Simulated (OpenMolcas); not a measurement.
# Ir⁴⁺ among point charges: CASSCF and CASPT2 levels and susceptibility, part 2 of 2

How does a field of 6 point charges split the states of Ir⁴⁺, and what χT follows?

OpenMolcas 26.06; ANO-RCC-VDZP, DKH2, active space 5 electrons in 5 orbitals (5d), orbitals: per spin and parity. Surroundings: 6 point charges of -1.7 e arranged as a trigonal antiprism (D3d), 1.94 Å from the ion, with a polar angle of 64.0° against the regular 54.74°. The steps go on from the part before.

## Step 7: CASPT2: IPEA 0.25, imaginary shift 0.1 (closed shells correlated: 5s 5p)

Contents of a.inp:

```
>>> COPY JOB001 $Project.JobIph
&CASPT2
Multistate=1 1
Frozen=14 16
IPEA=0.25
Imaginary=0.1
MaxIter=60
WThr=0.0 0.3 0.05
PrWF=0.5
NoMix
>>> COPY JOB002 $Project.JobIph
&CASPT2
Multistate=24 1 2 3 4 5 6 7 8 9 10 11 12 13 14 15 16 17 18 19 20 21 22
23 24
NoMult
Frozen=14 16
IPEA=0.25
Imaginary=0.1
MaxIter=60
WThr=0.0 0.3 0.05
PrWF=0.5
NoMix
>>> COPY JOB003 $Project.JobIph
&CASPT2
Multistate=75 1 2 3 4 5 6 7 8 9 10 11 12 13 14 15 16 17 18 19 20 21 22
23 24 25 26 27 28 29 30 31 32 33 34 35 36 37 38 39 40 41 42 43 44 45 46
47 48 49 50 51 52 53 54 55 56 57 58 59 60 61 62 63 64 65 66 67 68 69 70
71 72 73 74 75
NoMult
Frozen=14 16
IPEA=0.25
Imaginary=0.1
MaxIter=60
WThr=0.0 0.3 0.05
PrWF=0.5
NoMix
```

Run with:

```sh
> OMP_NUM_THREADS=1 MOLCAS_MEM=1689 MOLCAS_PROJECT=a pymolcas a.inp > a.log
```

Standard output:

```text
Orbital specifications:
      -----------------------

      Symmetry species                           1   2
                                                ag  au
      Frozen orbitals                           14  16
      Inactive orbitals                          1   3
      Active orbitals                            5   0
      Secondary orbitals                         7  13
      Deleted orbitals                           0   0
      Number of basis functions                 27  32
Type of calculation                        SS-CASPT2
      Fock operator                              state-specific
      IPEA shift                                 0.25
      Real shift                                 0.00
      Imaginary shift                            0.10
      The input orbitals will be transformed to quasi-canonical
Reference energy:      -17818.4598574773
      E2 (Non-variational):      -0.1748967496
      Shift correction:          -0.0000830408
      E2 (Variational):          -0.1749797903
      Total energy:          -17818.6348372676
      Residual norm:              0.0000004587
      Reference weight:           0.96469
      Contributions to the CASPT2 correlation energy
      Active & Virtual Only:         -0.0387203929
      One Inactive Excited:          -0.0898885344
      Two Inactive Excited:          -0.0462878222
::    CASPT2 Root  1     Total energy: -17818.63483727
Orbital specifications:
      -----------------------

      Symmetry species                           1   2
                                                ag  au
      Frozen orbitals                           14  16
      Inactive orbitals                          1   3
      Active orbitals                            5   0
      Secondary orbitals                         7  13
      Deleted orbitals                           0   0
      Number of basis functions                 27  32
Type of calculation                        SS-CASPT2
      Fock operator                              state-specific
      IPEA shift                                 0.25
      Real shift                                 0.00
      Imaginary shift                            0.10
      The input orbitals will be transformed to quasi-canonical
Reference energy:      -17818.3841724088
      E2 (Non-variational):      -0.1872799193
      Shift correction:          -0.0001081198
      E2 (Variational):          -0.1873880391
      Total energy:          -17818.5715604479
      Residual norm:              0.0000000561
      Reference weight:           0.96083
      Contributions to the CASPT2 correlation energy
      Active & Virtual Only:         -0.0474308534
      One Inactive Excited:          -0.0898765516
      Two Inactive Excited:          -0.0499725142
Reference energy:      -17818.3841724033
      E2 (Non-variational):      -0.1872376673
      Shift correction:          -0.0001066429
      E2 (Variational):          -0.1873443102
      Total energy:          -17818.5715167136
      Residual norm:              0.0000000589
      Reference weight:           0.96090
      Contributions to the CASPT2 correlation energy
      Active & Virtual Only:         -0.0473878263
      One Inactive Excited:          -0.0898826299
      Two Inactive Excited:          -0.0499672112
::    CASPT2 Root  1     Total energy: -17818.57156045
::    CASPT2 Root  2     Total energy: -17818.57151671
::    CASPT2 Root  3     Total energy: -17818.56052424
::    CASPT2 Root  4     Total energy: -17818.54791975
::    CASPT2 Root  5     Total energy: -17818.54796824
::    CASPT2 Root  6     Total energy: -17818.54326551
::    CASPT2 Root  7     Total energy: -17818.52971540
::    CASPT2 Root  8     Total energy: -17818.52963114
::    CASPT2 Root  9     Total energy: -17818.51921431
::    CASPT2 Root 10     Total energy: -17818.51279896
::    CASPT2 Root 11     Total energy: -17818.51273796
::    CASPT2 Root 12     Total energy: -17818.50911370
::    CASPT2 Root 13     Total energy: -17818.50388040
::    CASPT2 Root 14     Total energy: -17818.50397116
::    CASPT2 Root 15     Total energy: -17818.48009122
::    CASPT2 Root 16     Total energy: -17818.46263099
::    CASPT2 Root 17     Total energy: -17818.46268673
::    CASPT2 Root 18     Total energy: -17818.44578846
::    CASPT2 Root 19     Total energy: -17818.41830303
::    CASPT2 Root 20     Total energy: -17818.41610506
::    CASPT2 Root 21     Total energy: -17818.41612878
::    CASPT2 Root 22     Total energy: -17818.40676407
::    CASPT2 Root 23     Total energy: -17818.37696738
::    CASPT2 Root 24     Total energy: -17818.37695658
Orbital specifications:
      -----------------------

      Symmetry species                           1   2
                                                ag  au
      Frozen orbitals                           14  16
      Inactive orbitals                          1   3
      Active orbitals                            5   0
      Secondary orbitals                         7  13
      Deleted orbitals                           0   0
      Number of basis functions                 27  32
Type of calculation                        SS-CASPT2
      Fock operator                              state-specific
      IPEA shift                                 0.25
      Real shift                                 0.00
      Imaginary shift                            0.10
      The input orbitals will be transformed to quasi-canonical
Reference energy:      -17818.3506127243
      E2 (Non-variational):      -0.1903584694
      Shift correction:          -0.0001096368
      E2 (Variational):          -0.1904681062
      Total energy:          -17818.5410808305
      Residual norm:              0.0000006344
      Reference weight:           0.96034
      Contributions to the CASPT2 correlation energy
      Active & Virtual Only:         -0.0498659717
      One Inactive Excited:          -0.0899804457
      Two Inactive Excited:          -0.0505120520
Reference energy:      -17818.3506127211
      E2 (Non-variational):      -0.1903900691
      Shift correction:          -0.0001123363
      E2 (Variational):          -0.1905024054
      Total energy:          -17818.5411151265
      Residual norm:              0.0000007063
      Reference weight:           0.96024
      Contributions to the CASPT2 correlation energy
      Active & Virtual Only:         -0.0498955785
      One Inactive Excited:          -0.0899818323
      Two Inactive Excited:          -0.0505126583
::    CASPT2 Root  1     Total energy: -17818.54108083
::    CASPT2 Root  2     Total energy: -17818.54111513
::    CASPT2 Root  3     Total energy: -17818.53506358
::    CASPT2 Root  4     Total energy: -17818.51026211
::    CASPT2 Root  5     Total energy: -17818.51026001
::    CASPT2 Root  6     Total energy: -17818.50716276
::    CASPT2 Root  7     Total energy: -17818.50263494
::    CASPT2 Root  8     Total energy: -17818.50256410
::    CASPT2 Root  9     Total energy: -17818.50354264
::    CASPT2 Root 10     Total energy: -17818.49906631
::    CASPT2 Root 11     Total energy: -17818.48899482
::    CASPT2 Root 12     Total energy: -17818.48911402
::    CASPT2 Root 13     Total energy: -17818.48942777
::    CASPT2 Root 14     Total energy: -17818.47661370
::    CASPT2 Root 15     Total energy: -17818.47780813
::    CASPT2 Root 16     Total energy: -17818.47785268
::    CASPT2 Root 17     Total energy: -17818.46959881
::    CASPT2 Root 18     Total energy: -17818.46878942
::    CASPT2 Root 19     Total energy: -17818.46884561
::    CASPT2 Root 20     Total energy: -17818.47092495
::    CASPT2 Root 21     Total energy: -17818.47105390
::    CASPT2 Root 22     Total energy: -17818.45895097
::    CASPT2 Root 23     Total energy: -17818.45854710
::    CASPT2 Root 24     Total energy: -17818.45868793
::    CASPT2 Root 25     Total energy: -17818.45777272
::    CASPT2 Root 26     Total energy: -17818.45556797
::    CASPT2 Root 27     Total energy: -17818.45545034
::    CASPT2 Root 28     Total energy: -17818.45385843
::    CASPT2 Root 29     Total energy: -17818.44570279
::    CASPT2 Root 30     Total energy: -17818.44587282
```

This run: 6.7 s of run time, 1 thread, shared host.

SS-CASPT2: lowest energy less the reference's lowest, -0.1750 hartree; reference weights 0.951 to 0.965.

States without spin-orbit coupling:

```csv
state,degeneracy,E (cm-1),free-ion L (%)
6A1,1,0,S (100)
4E,2,13892,G (50)
4A2,1,16310,G (64)
4E,2,19071,G (52)
4A1,1,20098,G (70)
2E,2,20573,I (31)
2A1,1,21898,I (32)
4E,2,23081,G (77)
4A1,1,25376,G (96)
4E,2,26791,G (55)
2E,2,27341,I (53)
4A1,1,27593,D (75)
2A2,1,28021,I (55)
4E,2,28732,D (66)
2A1,1,28816,I (42)
2E,2,29023,I (51)
2A2,1,29798,I (56)
2A2,1,31914,F (41)
2E,2,31996,I (58)
4A2,1,33963,P (67)
2E,2,34459,I (38)
2A1,1,34726,I (85)
2E,2,35960,D (42)
2A1,1,36266,I (69)
```

With spin-orbit coupling:

```json
{"E (cm-1)": "0", "Degeneracy": "2", "Label": "E1/2", "2S+1": "6", "g": "1.25 5.20 5.20"}
{"E (cm-1)": "730", "Degeneracy": "2", "Label": "E3/2", "2S+1": "6", "g": "0.00 0.00 5.62"}
{"E (cm-1)": "1280", "Degeneracy": "2", "Label": "E1/2", "2S+1": "6", "g": "0.30 0.30 8.92"}
{"E (cm-1)": "9510", "Degeneracy": "2", "Label": "E1/2", "2S+1": "4", "g": "0.77 2.84 2.84"}
{"E (cm-1)": "13920", "Degeneracy": "2", "Label": "E3/2", "2S+1": "4", "g": "0.00 0.00 0.88"}
{"E (cm-1)": "14660", "Degeneracy": "2", "Label": "E1/2", "2S+1": "4", "g": "1.44 2.14 2.14"}
{"E (cm-1)": "16480", "Degeneracy": "2", "Label": "E1/2", "2S+1": "4", "g": "0.41 0.41 3.14"}
{"E (cm-1)": "16570", "Degeneracy": "2", "Label": "E3/2", "2S+1": "4", "g": "0.00 0.00 0.79"}
{"E (cm-1)": "18550", "Degeneracy": "2", "Label": "E1/2", "2S+1": "4", "g": "0.61 0.61 4.63"}
{"E (cm-1)": "19180", "Degeneracy": "2", "Label": "E1/2", "2S+1": "4", "g": "0.15 2.20 2.20"}
{"E (cm-1)": "20100", "Degeneracy": "2", "Label": "E1/2", "2S+1": "4", "g": "0.27 1.26 1.26"}
{"E (cm-1)": "20430", "Degeneracy": "2", "Label": "E3/2", "2S+1": "4", "g": "0.00 0.00 5.59"}
{"E (cm-1)": "20600", "Degeneracy": "2", "Label": "E1/2", "2S+1": "4", "g": "0.41 0.41 0.89"}
{"E (cm-1)": "21840", "Degeneracy": "2", "Label": "E1/2", "2S+1": "4", "g": "0.26 0.26 1.54"}
{"E (cm-1)": "22660", "Degeneracy": "2", "Label": "E3/2", "2S+1": "4", "g": "0.00 0.00 1.26"}
{"E (cm-1)": "23410", "Degeneracy": "2", "Label": "E3/2", "2S+1": "4", "g": "0.00 0.00 0.78"}
{"E (cm-1)": "23550", "Degeneracy": "2", "Label": "E1/2", "2S+1": "4", "g": "0.71 2.15 2.15"}
{"E (cm-1)": "25010", "Degeneracy": "2", "Label": "E3/2", "2S+1": "4", "g": "0.00 0.00 3.50"}
{"E (cm-1)": "25120", "Degeneracy": "2", "Label": "E1/2", "2S+1": "4", "g": "2.11 2.40 2.40"}
{"E (cm-1)": "25250", "Degeneracy": "2", "Label": "E1/2", "2S+1": "4", "g": "1.63 2.19 2.19"}
{"E (cm-1)": "25880", "Degeneracy": "2", "Label": "E1/2", "2S+1": "4", "g": "1.50 1.50 2.79"}
{"E (cm-1)": "26470", "Degeneracy": "2", "Label": "E1/2", "2S+1": "4", "g": "0.62 0.62 4.54"}
{"E (cm-1)": "26950", "Degeneracy": "2", "Label": "E1/2", "2S+1": "4", "g": "0.83 0.83 2.25"}
{"E (cm-1)": "27940", "Degeneracy": "2", "Label": "E3/2", "2S+1": "4", "g": "0.00 0.00 5.16"}
```

Powder χT (cm³ K/mol): 1.75 at 2 K, 1.76 at 5 K, 1.77 at 10 K, 1.81 at 20 K, 1.91 at 50 K, 2.08 at 100 K, 2.26 at 150 K, 2.42 at 200 K, 2.58 at 250 K, 2.72 at 300 K.

## Step 8: The methods side by side

A. CASSCF
B. SS-CASPT2, IPEA 0.25, imaginary shift 0.1 (closed shells correlated: 5s 5p)

```csv
method,ground state,first gap with spin-orbit (cm-1),χT at 300 K
A,6A1,512.4,3.21
B,6A1,734.7,2.72
```

## Step 9: Summary of results

The summary covers parts 1 to 2.

| quantity | value |
| --- | --- |
| method | SS-CASPT2, IPEA 0.25, imaginary shift 0.1 (closed shells correlated: 5s 5p) |
| spin-free ground state | 6A1, 1-fold in its orbital part |
| lowest level | 2-fold E1/2, g = 1.25, 5.20, 5.20 |
| next level | 734.7 cm⁻¹ |
| χT at 300 K | 2.72 cm³ K/mol |
| effective moment at 300 K | 4.66 μB |

Cost by method:

```csv
method,time of its own steps,time with the reference
A. CASSCF,22 s,22 s
"B. SS-CASPT2, IPEA 0.25, imaginary shift 0.1, +5s 5p",6.7 s,28 s
```

Times are of one thread on a shared host.

What this shows: The spin-free ground state (6A1) comes to 100 % from free-ion S terms and keeps the highest spin of the shell. χT at 300 K is 2.72, against 4.39 cm³ K/mol for the spin alone, so spin-orbit coupling lowers it. An active space of the d shell alone favours high spin; real ions in strong fields can be low spin. CASPT2 does not keep the components of a term degenerate, and the means are used. The field of point charges can differ much from that of real complexes. With metal d orbitals alone active, the gaps between spin states are rough; where two lie within a few thousand cm-1, their order is open. This is an electrostatic model: the charges have no orbitals.

Timing: of two timed runs behind this, the shorter needed 6.7 s of wall time and the longer 22 s, on one thread (processor not recorded).
